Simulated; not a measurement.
# SiP2: further runs on a relaxed guess, part 2 of 3

The task, for SiP2: compute bands, density of states and charges, tighten the relaxation, test it by its phonons and repeat the electronic structure at other levels of theory.

DFT PBE, scalar-relativistic, plane waves, PAW. The steps go on from the part before.

**4. A stricter relaxation, on the response runs' mesh and smearing**

The input, input.yaml:

```yaml
crystal:
  lattice:
    - [5.7431880901, 0.0, 0.0]
    - [0.0, 5.7431880901, 0.0]
    - [0.0, 0.0, 5.7431880901]
  atoms:
    - { symbol: Si, position: [0.0, 0.0, 0.0] }
    - { symbol: Si, position: [0.5, 0.0, 0.5] }
    - { symbol: Si, position: [0.5, 0.5, 0.0] }
    - { symbol: Si, position: [0.0, 0.5, 0.5] }
    - { symbol: P, position: [0.3908670704, 0.3908670704, 0.3908670704] }
    - { symbol: P, position: [0.1091329296, 0.6091329296, 0.8908670704] }
    - { symbol: P, position: [0.8908670704, 0.1091329296, 0.6091329296] }
    - { symbol: P, position: [0.6091329296, 0.8908670704, 0.1091329296] }
    - { symbol: P, position: [0.6091329296, 0.6091329296, 0.6091329296] }
    - { symbol: P, position: [0.8908670704, 0.3908670704, 0.1091329296] }
    - { symbol: P, position: [0.1091329296, 0.8908670704, 0.3908670704] }
    - { symbol: P, position: [0.3908670704, 0.1091329296, 0.8908670704] }
basis:
  ecutwfc: 420
kpoints:
  mp_grid: { grid: [8, 8, 8] }
hamiltonian:
  xc: pbe
scf:
  occupations: { method: fermi_dirac, width: 0.15 }
output:
  forces: true
  stress: true
  eigenvalues: true
relax:
  adjacent_minimum: "off"
  f_tol: 0.001
  max_steps: 60
  cell: { stress_tol: 0.01 }
```

Run with:

```
$ dft run input.yaml --threads 1 --pin off --max-ram 2560MiB --backend cpu --events-out ev --progress --plain --runs-dir out
```

The log of the run:

```text
Warning: RAYON_NUM_THREADS=1 ignored (pool sized by the plan → 1); use --threads N
band count auto-derived: 41 (N_el = 56.0; filled up to band 28; 40 by the electrons, moments and atoms)
Engine: dft, x86_64-unknown-linux-gnu
Pseudopotentials: kind: paw
Pseudopotential: Si, paw, valence charge 4, recommended cutoff 420 eV (normal), Si.paw
Pseudopotential: P, paw, valence charge 5, recommended cutoff 420 eV (normal), P.paw
Functional definition: PBE
  parameter kappa = 0.804
  parameter beta = 0.06672455060314922
  exchange = pbe_x(kappa = kappa, mu = beta*pi^2/3)
  correlation = pbe_c(beta = beta)
Crystal: 12 atoms, lattice volume = 189.435 Å³
Basis set: ecut = 420 eV, 3743 PW (Γ), exchange–correlation on 80×80×80 points (8 copies of the dense FFT grid, shifted against one another)
Bands: 41, of which v1, the nominal top of the filled ones, is band 28 counted from 1 (27 counted from 0)
Symmetry: 24 space group operations
Space group: Pa-3 (ITA 205), of the structure as read, at distance tolerance 5.7e-5 Å
k-points: 45 of 512
Non-local potential: Si, projectors of the file, l = 0: 2, l = 1: 2, l = 2: 2
Non-local potential: P, projectors of the file, l = 0: 2, l = 1: 2, l = 2: 2
PAW form: soft (Blöchl's): semilocal exchange-correlation on the pseudo side does not see the compensation charge
PAW one-centre angular grid: Si, 110 points (default); XC on 64 Gauss nodes
PAW one-centre angular grid: P, 110 points (default); XC on 64 Gauss nodes
Initial density: superposition of atomic densities (neutral atoms: chi_scale 0, normalization atom), corrected by the library's trained network
Initial wavefunctions: pseudopotential atomic-orbital guess
Functional: x = pbe(κ = 0.804, μ = 0.2195149727645171), c = pbe(β = 0.06672455060314922)
SCF iter   1: F=—  HF=-8590.388938 eV  |F-HF|=—  |Δ(HF+E_count)|=         —  Δρ=2.87e-3  dr2=1.55e-2  ethr=1.77e-3  ⟨swp⟩=9.4  Hψ=11012  notcnv=0  defer=6
preconditioner: auto → Kerker (q_TF=auto, 2.227 Å⁻¹)  [metal: Δε(μ)=0.060 eV  Ē_g=9.236 eV  σ=0.150 eV  W_gap=0.10  n_scr=32 (ndim 8)  ℏωp=20.2 eV  f_vac=0.000  D(μ)=1.56/eV (n_scr^D=6)]
SCF iter   2: F=—  HF=-8590.386851 eV  |F-HF|=—  |Δ(HF+E_count)|=   2.09e-3  Δρ=1.64e-3  dr2=5.02e-3  ethr=2.76e-5  ⟨swp⟩=2.2  Hψ=3254  notcnv=0
SCF iter   3: F=—  HF=-8590.385874 eV  |F-HF|=—  |Δ(HF+E_count)|=   9.76e-4  Δρ=2.16e-4  dr2=1.18e-4  ethr=8.97e-6  ⟨swp⟩=3.0  Hψ=3207  notcnv=0
SCF iter   4: F=—  HF=-8590.385879 eV  |F-HF|=—  |Δ(HF+E_count)|=   4.44e-6  Δρ=8.82e-5  dr2=2.09e-5  ethr=2.11e-7  ⟨swp⟩=2.4  Hψ=2906  notcnv=0
SCF iter   5: F=—  HF=-8590.385744 eV  |F-HF|=—  |Δ(HF+E_count)|=   1.35e-4  Δρ=1.75e-5  dr2=5.49e-7  ethr=3.72e-8  ⟨swp⟩=2.7  Hψ=3107  notcnv=0
SCF iter   6: F=-8590.385744 eV  HF=-8590.385744 eV  |F-HF|=5.32e-9  |Δ(HF+E_count)|=   2.84e-7  Δρ=2.76e-6  dr2=1.28e-8  ethr=1.79e-10  ⟨swp⟩=10.1  Hψ=9797  notcnv=0
SCF 1 converged in 6 iterations: F = -8590.385744 eV  dr2 = 1.28e-8
relax step   1: F+E_penalty+E_count = -8590.38574381 eV  Δ(F+E_penalty+E_count) = +0.000e0 eV  max|allowed force component| = 7.040e-3 eV/Å  Δτ_max = 0.0000 Å  P = +0.022 GPa  Ω = 189.435 Å³  (6 SCF iters, dr2 threshold 1.00e-7 eV, accepted)
Crystal: 12 atoms, lattice volume = 189.485 Å³
Initial density: handed on by an earlier stage of this run
Initial wavefunctions: those handed on with the density
iter 1 solved again at ethr=4.47e-9 eV; its pass at ethr=3.10e-3 eV (dr2=2.50e-6 eV) is discarded
SCF iter   1: F=—  HF=-8590.385903 eV  |F-HF|=—  |Δ(HF+E_count)|=         —  Δρ=3.62e-5  dr2=3.27e-6  ethr=4.47e-9  ⟨swp⟩=3.0  Hψ=9521  notcnv=0
preconditioner: auto → Kerker (q_TF=auto, 2.227 Å⁻¹)  [metal: Δε(μ)=0.070 eV  Ē_g=9.239 eV  σ=0.150 eV  W_gap=0.11  n_scr=32 (ndim 8)  ℏωp=20.2 eV  f_vac=0.000  D(μ)=1.54/eV (n_scr^D=6)]
SCF iter   2: F=—  HF=-8590.385765 eV  |F-HF|=—  |Δ(HF+E_count)|=   1.38e-4  Δρ=2.02e-5  dr2=9.25e-7  ethr=4.47e-9  ⟨swp⟩=2.6  Hψ=3018  notcnv=0
SCF iter   3: F=—  HF=-8590.385765 eV  |F-HF|=—  |Δ(HF+E_count)|=   2.25e-7  Δρ=2.75e-6  dr2=1.40e-8  ethr=1.65e-9  ⟨swp⟩=2.6  Hψ=2859  notcnv=0
SCF iter   4: F=-8590.385765 eV  HF=-8590.385765 eV  |F-HF|=4.53e-10  |Δ(HF+E_count)|=   3.08e-9  Δρ=7.72e-7  dr2=1.36e-9  ethr=5.53e-12  ⟨swp⟩=5.8  Hψ=7431  notcnv=0
SCF 2 converged in 4 iterations: F = -8590.385765 eV  dr2 = 1.36e-9
relax step   2: F+E_penalty+E_count = -8590.38576493 eV  Δ(F+E_penalty+E_count) = -2.112e-5 eV  max|allowed force component| = 3.198e-3 eV/Å  Δτ_max = 0.0004 Å  P = +0.002 GPa  Ω = 189.485 Å³  energy of the carried Pulay correction = -7.647e-6 eV  (4 SCF iters, dr2 threshold 3.10e-9 eV, accepted)
Crystal: 12 atoms, lattice volume = 189.500 Å³
iter 1 solved again at ethr=2.38e-9 eV; its pass at ethr=3.10e-3 eV (dr2=1.33e-6 eV) is discarded
SCF iter   1: F=—  HF=-8590.385907 eV  |F-HF|=—  |Δ(HF+E_count)|=         —  Δρ=2.58e-5  dr2=1.72e-6  ethr=2.38e-9  ⟨swp⟩=3.0  Hψ=9761  notcnv=0
SCF iter   2: F=—  HF=-8590.385769 eV  |F-HF|=—  |Δ(HF+E_count)|=   1.38e-4  Δρ=1.38e-5  dr2=4.49e-7  ethr=2.38e-9  ⟨swp⟩=2.4  Hψ=3049  notcnv=0
SCF iter   3: F=—  HF=-8590.385769 eV  |F-HF|=—  |Δ(HF+E_count)|=   1.22e-7  Δρ=1.72e-6  dr2=3.53e-9  ethr=8.02e-10  ⟨swp⟩=2.3  Hψ=2849  notcnv=0
SCF iter   4: F=-8590.385769 eV  HF=-8590.385769 eV  |F-HF|=1.36e-10  |Δ(HF+E_count)|=  9.48e-10  Δρ=5.26e-7  dr2=3.67e-10  ethr=1.14e-12  ⟨swp⟩=6.0  Hψ=7729  notcnv=0
SCF 3 converged in 4 iterations: F = -8590.385769 eV  dr2 = 3.67e-10
relax step   3: F+E_penalty+E_count = -8590.38576869 eV  Δ(F+E_penalty+E_count) = -3.756e-6 eV  max|allowed force component| = 1.079e-4 eV/Å  Δτ_max = 0.0003 Å  P = +0.002 GPa  Ω = 189.500 Å³  energy of the carried Pulay correction = -9.891e-6 eV  (4 SCF iters, dr2 threshold 6.39e-10 eV, accepted)
Initial wavefunctions: pseudopotential atomic-orbital guess (no wavefunctions were taken with the density)
iter 1 solved again at ethr=1.61e-7 eV; its pass at ethr=3.10e-3 eV (dr2=9.03e-5 eV) is discarded
SCF iter   1: F=—  HF=-8590.385906 eV  |F-HF|=—  |Δ(HF+E_count)|=         —  Δρ=2.07e-6  dr2=3.68e-9  ethr=1.61e-7  ⟨swp⟩=4.0  Hψ=16477  notcnv=0
eigensolver tolerance schedule: the retry pair's looser diagonalisation over-reported the residual by 24500.33 of it (diagonalisation noise at an unbounded share of the residual, at the tolerance the schedule requests for it); recorded, not acted on — ethr = c·dr2/N_el stays at c = 1.0e-1
SCF iter   2: F=—  HF=-8590.385769 eV  |F-HF|=—  |Δ(HF+E_count)|=   1.38e-4  Δρ=7.48e-7  dr2=5.63e-10  ethr=6.58e-12  ⟨swp⟩=3.9  Hψ=4941  notcnv=0
SCF iter   3: F=—  HF=-8590.385769 eV  |F-HF|=—  |Δ(HF+E_count)|=  7.82e-11  Δρ=5.04e-7  dr2=2.56e-10  ethr=1.00e-12  ⟨swp⟩=1.2  Hψ=1863  notcnv=0
SCF iter   4: F=—  HF=-8590.385769 eV  |F-HF|=—  |Δ(HF+E_count)|=  1.09e-10  Δρ=8.50e-8  dr2=1.18e-11  ethr=1.00e-12  ⟨swp⟩=2.3  Hψ=3051  notcnv=0
SCF iter   5: F=-8590.385769 eV  HF=-8590.385769 eV  |F-HF|=1.82e-12  |Δ(HF+E_count)|=  1.82e-12  Δρ=6.47e-8  dr2=3.34e-12  ethr=1.00e-12  ⟨swp⟩=10.3  Hψ=9724  notcnv=0
SCF 4 converged in 5 iterations: F = -8590.385769 eV  dr2 = 3.34e-12
relax step   4: F+E_penalty+E_count = -8590.38576869 eV  Δ(F+E_penalty+E_count) = -1.637e-11 eV  max|allowed force component| = 1.068e-4 eV/Å  Δτ_max = 0.0000 Å  P = +0.002 GPa  Ω = 189.500 Å³  stress off target by 1.88e-3 GPa  SCF on the basis re-selected at this cell (its energy is not comparable with the rows above)  (5 SCF iters)
basis re-selected at this cell: Δ(F+E_penalty+E_count) = -1.637e-11 eV, ΔP = +0.000 GPa vs the last step (what re-selecting the basis moved, of the pressure what is left beyond the Pulay correction that the steps carried, after the strain that the cell walked since its last selection, with what the two solves' SCF thresholds leave and, on support functions, any second-order correction that the steps lacked; it is no measure of the basis error at this ecutwfc). This SCF's stress stands 1.88e-3 GPa from its target on what of the cell is left free (relax.cell.stress_tol is 1.00e-2 GPa) and its largest allowed force component is 1.07e-4 eV/Å (relax.f_tol is 1.00e-3 eV/Å): within both
SCF converged after 5 iterations
Free energy (F): -8590.385769 eV
Harris-Foulkes:  -8590.385769 eV  (|F-HF|=1.82e-12)
Internal energy: -8590.264840 eV  (E = F + TS)
E sigma→0 (E₀):  -8590.325305 eV
Entropy (-TS):   -0.120928 eV (-10.077 meV/atom)
Fermi energy:    9.569639 eV
--- Per-component energies (eV) ---
  E_band       = 182.351159
  E_kinetic    = 739.694091
  E_local      = -344.023441  (includes V_loc(G=0)·N_el)
  E_nonlocal   = 366.844379
  E_hartree    = 86.297702
  E_xc         = -719.893343
  E_vxc        = -683.451144  (∫ρ·V_xc dr)
  E_paw        = -6604.691608  (= ΣΔE_a)
  E_vpaw       = -69.308180  (= ΣTr[D̂ρ^β])
  E_aug_tail   = 0.000046  (compensation charges beyond the density's cutoff)
  E_ewald      = -2114.492666
  E_smearing   = -0.120928  (= −TS)
  E_closure    = -0.000000  (closes the sum)
  Σ components = -8590.385769   (vs F -8590.385769, Δ=0.00e0)
--- Forces (eV/Å), atoms counted from 1 ---
  atom   1  Si    -0.00000000     0.00000000     0.00000000
  atom   2  Si    -0.00000000     0.00000000    -0.00000000
  atom   3  Si    -0.00000000    -0.00000000     0.00000000
  atom   4  Si    -0.00000000     0.00000000    -0.00000000
  atom   5  P     -0.00010678    -0.00010678    -0.00010678
  atom   6  P      0.00010678     0.00010678    -0.00010678
  atom   7  P     -0.00010678     0.00010678     0.00010678
  atom   8  P      0.00010678    -0.00010678     0.00010678
  atom   9  P      0.00010678     0.00010678     0.00010678
  atom  10  P     -0.00010678    -0.00010678     0.00010678
  atom  11  P      0.00010678    -0.00010678    -0.00010678
  atom  12  P     -0.00010678     0.00010678    -0.00010678
  max |Σ_I F_I| component: 6.94e-17 eV/Å
--- Stress (GPa, compression-positive) ---
        0.001876       0.000000       0.000000
        0.000000       0.001876       0.000000
        0.000000       0.000000       0.001876
  P = ⅓ Tr σ = 0.0019 GPa (0.019 kbar)
--- Band table (eV; the first three rows and the last of 45) ---
  k-point 0: bands = ["-5.6823", "-2.8310", "-2.8310", "-2.8310", "-0.8156", "-0.8156", "-0.8156", "0.8842", "1.3793", "1.3793", "1.3793", "3.3396", "3.3396", "3.3396", "3.8613", "3.8613", "4.1727", "5.0535", "5.0535", "5.0535", "6.1849", "6.1849", "6.1849", "8.5435", "8.5435", "8.5435", "9.7390", "9.7390", "11.1854", "11.2627", "12.4330", "12.4330", "12.4330", "14.1744", "14.1744", "14.1744", "14.2313", "14.2313", "14.2313", "14.3587", "14.3587"]
  k-point 1: bands = ["-5.6210", "-3.0983", "-2.7953", "-2.7929", "-0.8091", "-0.7717", "-0.6094", "0.5217", "1.1782", "1.5139", "1.5157", "3.1512", "3.3202", "3.6427", "3.6798", "3.9885", "4.1260", "5.0724", "5.3930", "5.4191", "5.9632", "6.0902", "6.4661", "8.3877", "8.6929", "8.7829", "9.0717", "9.7550", "11.0858", "11.4240", "12.4786", "12.4825", "13.0071", "13.0923", "13.1136", "13.6866", "13.9544", "14.1931", "14.2440", "14.2674", "14.5742"]
  k-point 2: bands = ["-5.4382", "-3.6445", "-2.6994", "-2.6918", "-0.8088", "-0.6465", "-0.2994", "-0.0263", "0.8759", "1.4592", "1.8411", "3.0278", "3.0866", "3.5295", "3.8770", "4.1007", "4.8274", "5.2347", "5.4537", "5.9501", "6.0073", "6.2277", "6.7977", "7.9957", "8.1061", "8.8050", "9.2569", "9.7861", "11.0996", "11.5360", "12.0543", "12.2431", "12.6166", "12.6542", "13.0541", "13.0977", "13.1457", "14.0352", "14.0799", "14.4925", "14.5194"]
  k-point 44: bands = ["-3.3566", "-3.3566", "-3.3566", "-3.3566", "-2.0940", "-2.0940", "-2.0940", "-2.0940", "3.9641", "3.9641", "3.9641", "3.9641", "4.9250", "4.9250", "4.9250", "4.9250", "5.8976", "5.8976", "5.8976", "5.8976", "6.3292", "6.3292", "6.3292", "6.3292", "7.3137", "7.3137", "7.3137", "7.3137", "9.0030", "9.0030", "9.0030", "9.0030", "13.7141", "13.7141", "13.7141", "13.7141", "14.0934", "14.0934", "14.0934", "14.0934", "14.3687"]
--- Relaxed structure (3 steps of the walk, 3 accepted, 1 SCFs on fresh bases) ---
  F+E_penalty+E_count = -8590.38576869 eV   max|allowed force component| = 1.068e-4 eV/Å   (the final SCF, on the basis selected at the relaxed cell)
  cell:  # Å, volume = 189.5002 Å³
    - [5.743852104554894, 1.47012652421559e-32, 0.0]
    - [1.463706757734299e-32, 5.743852104554894, 0.0]
    - [0.0, 0.0, 5.743852104554894]
  atoms:
    - { symbol: Si, position: [-1.5731712007865919e-21, 1.5731712007865806e-21, 1.5731712007866032e-21] }
    - { symbol: Si, position: [0.5, 1.5731712007866002e-21, 0.5] }
    - { symbol: Si, position: [0.5, 0.5, 1.5731712007865973e-21] }
    - { symbol: Si, position: [-1.5731712007865947e-21, 0.5, 0.5] }
    - { symbol: P, position: [0.39092980424205087, 0.39092980424205087, 0.39092980424205087] }
    - { symbol: P, position: [0.10907019575794911, 0.6090701957579492, 0.8909298042420509] }
    - { symbol: P, position: [0.8909298042420509, 0.10907019575794911, 0.6090701957579492] }
    - { symbol: P, position: [0.6090701957579492, 0.8909298042420509, 0.10907019575794911] }
    - { symbol: P, position: [0.6090701957579492, 0.6090701957579492, 0.6090701957579492] }
    - { symbol: P, position: [0.8909298042420509, 0.39092980424205087, 0.10907019575794911] }
    - { symbol: P, position: [0.10907019575794911, 0.8909298042420509, 0.39092980424205087] }
    - { symbol: P, position: [0.39092980424205087, 0.10907019575794911, 0.8909298042420509] }
```

It took 49 s on 1 thread of Intel Xeon 6975P-C (Granite Rapids), shared host; peak memory 0.59 GiB.

Step by step:

```
step  E - E(step 1) (eV/cell)  largest force component (eV/Å)  pressure (GPa)  volume (Å³)
   1                   0.0000                          0.0070            0.02       189.43
   2                   0.0000                          0.0032            0.00       189.49
   3                   0.0000                          0.0001            0.00       189.50
   4                   0.0000                          0.0001            0.00       189.50
```

Step 1 is the start. Step 4 repeats the geometry before it on a plane-wave basis chosen anew for that cell, so its energy need not be comparable with the rows above.

|  | before | after | change |
| --- | --- | --- | --- |
| a (Å) | 5.743 | 5.744 | 0.0 % |
| b (Å) | 5.743 | 5.744 | 0.0 % |
| c (Å) | 5.743 | 5.744 | 0.0 % |
| volume (Å³/atom) | 15.79 | 15.79 | 0.0 % |
| shortest distance (Å) | 2.171 | 2.170 | 0.0 % |
| space group (0.01 Å) | Pa-3 | Pa-3 | same |

The run keeps the 24 symmetry operations of the start, so it could not have lowered the symmetry.

**5. Changing settings: mp_grid.shift [0.5, 0.5, 0.5], lower_state_search standard**

Edit input.yaml of step 4 so:

```diff
@@ -21,3 +21,3 @@
 kpoints:
-  mp_grid: { grid: [8, 8, 8] }
+  mp_grid: { grid: [8, 8, 8], shift: [0.5, 0.5, 0.5] }
 hamiltonian:
@@ -26,6 +26,7 @@
   occupations: { method: fermi_dirac, width: 0.15 }
+  lower_state_search: standard
 output:
   forces: true
+  eigenvalues: true
   stress: true
-  eigenvalues: true
 relax:
```

Run with:

```
$ dft run input.yaml --threads 1 --pin off --max-ram 2560MiB --backend cpu --events-out ev --progress --plain --runs-dir out
```

The log of the run (excerpt; [...] marks lines left out):

```text
Warning: RAYON_NUM_THREADS=1 ignored (pool sized by the plan → 1); use --threads N
band count auto-derived: 41 (N_el = 56.0; filled up to band 28; 40 by the electrons, moments and atoms)
[...]
[... 4 set-up lines as earlier in the session ...]
[...]
Crystal: 12 atoms, lattice volume = 189.435 Å³
[...]
    - { symbol: P, position: [0.8909514718761166, 0.10904852812388353, 0.6090485281238835] }
    - { symbol: P, position: [0.6090485281238835, 0.8909514718761166, 0.10904852812388353] }
    - { symbol: P, position: [0.6090485281238835, 0.6090485281238835, 0.6090485281238835] }
    - { symbol: P, position: [0.8909514718761166, 0.39095147187611645, 0.10904852812388353] }
    - { symbol: P, position: [0.10904852812388353, 0.8909514718761166, 0.39095147187611645] }
    - { symbol: P, position: [0.39095147187611645, 0.10904852812388353, 0.8909514718761166] }
```

Run time: 24 s. Hardware: 1 thread of Intel Xeon 6975P-C (Granite Rapids), shared host; peak memory 0.51 GiB.

| run | ending | energy change | pressure (GPa) | gap (eV) | force (eV/Å) | cycles | time |
| --- | --- | --- | --- | --- | --- | --- | --- |
| step 4 | converged | 0 | 0.0 | 0.00 | 0.00 | 19 | 49 s |
| variant | converged | +0.1 meV/atom | 0.0 | 0.00 | 0.00 | 19 | 24 s |

Changing the k-point mesh and search for lower states hardly moves the energy: +0.1 meV/atom. Cost: 24 s against 49 s.

**6. Phonons at the zone centre**

The input, input.yaml:

```yaml
crystal:
  lattice:
    - [5.7438521046, 0.0, 0.0]
    - [0.0, 5.7438521046, 0.0]
    - [0.0, 0.0, 5.7438521046]
  atoms:
    - { symbol: Si, position: [0.0, 0.0, 0.0] }
    - { symbol: Si, position: [0.5, 0.0, 0.5] }
    - { symbol: Si, position: [0.5, 0.5, 0.0] }
    - { symbol: Si, position: [0.0, 0.5, 0.5] }
    - { symbol: P, position: [0.3909298042, 0.3909298042, 0.3909298042] }
    - { symbol: P, position: [0.1090701958, 0.6090701958, 0.8909298042] }
    - { symbol: P, position: [0.8909298042, 0.1090701958, 0.6090701958] }
    - { symbol: P, position: [0.6090701958, 0.8909298042, 0.1090701958] }
    - { symbol: P, position: [0.6090701958, 0.6090701958, 0.6090701958] }
    - { symbol: P, position: [0.8909298042, 0.3909298042, 0.1090701958] }
    - { symbol: P, position: [0.1090701958, 0.8909298042, 0.3909298042] }
    - { symbol: P, position: [0.3909298042, 0.1090701958, 0.8909298042] }
basis:
  ecutwfc: 420
kpoints:
  mp_grid: { grid: [8, 8, 8] }
hamiltonian:
  xc: pbe
scf:
  occupations: { method: fermi_dirac, width: 0.15 }
output:
  eigenvalues: true
phonons:
  method: dfpt
```

Run with:

```
$ dft run input.yaml --threads 1 --pin off --max-ram 2560MiB --backend cpu --events-out ev --progress --plain --runs-dir out
```

The log of the run (excerpt; [...] marks lines left out):

```text
Warning: RAYON_NUM_THREADS=1 ignored (pool sized by the plan → 1); use --threads N
band count auto-derived: 41 (N_el = 56.0; filled up to band 28; 40 by the electrons, moments and atoms)
[...]
[... 4 set-up lines as earlier in the session ...]
[...]
Crystal: 12 atoms, lattice volume = 189.500 Å³
[...]
  ASR residual per site (eV/Å²): 1.93e-5 1.93e-5 1.93e-5 1.93e-5 1.62e-5 1.62e-5 1.62e-5 1.62e-5 1.62e-5 1.62e-5 1.62e-5 1.62e-5
  Γ frequencies (cm⁻¹): 0.00 0.00 0.00 168.28 169.46 169.46 169.46 183.96 183.96 215.21 215.21 215.21 304.07 304.07 304.07 321.50 321.50 321.50 330.28 330.28 330.28 336.06 336.06 338.45 356.54 356.54 356.54 359.75 359.75 378.98 378.98 378.98 444.57 465.92 465.92 465.92
  non-analytic LO–TO correction: not included (Born effective charges unavailable; polar crystals: no LO–TO splitting at Γ)
```

Run time: 7.5 min. Hardware: 1 thread of Intel Xeon 6975P-C (Granite Rapids), shared host; peak memory 2.1 GiB.

Optical levels at the zone centre, without the three acoustic modes (i: imaginary):

```csv
cm⁻¹,meV,modes
168,20.9,1
169,21.0,3
184,22.8,2
215,26.7,3
304,37.7,3
322,39.9,3
330,40.9,3
336,41.7,2
338,42.0,1
357,44.2,3
360,44.6,2
379,47.0,3
445,55.1,1
466,57.8,3
```

(Part 2 of 3 ends here.)
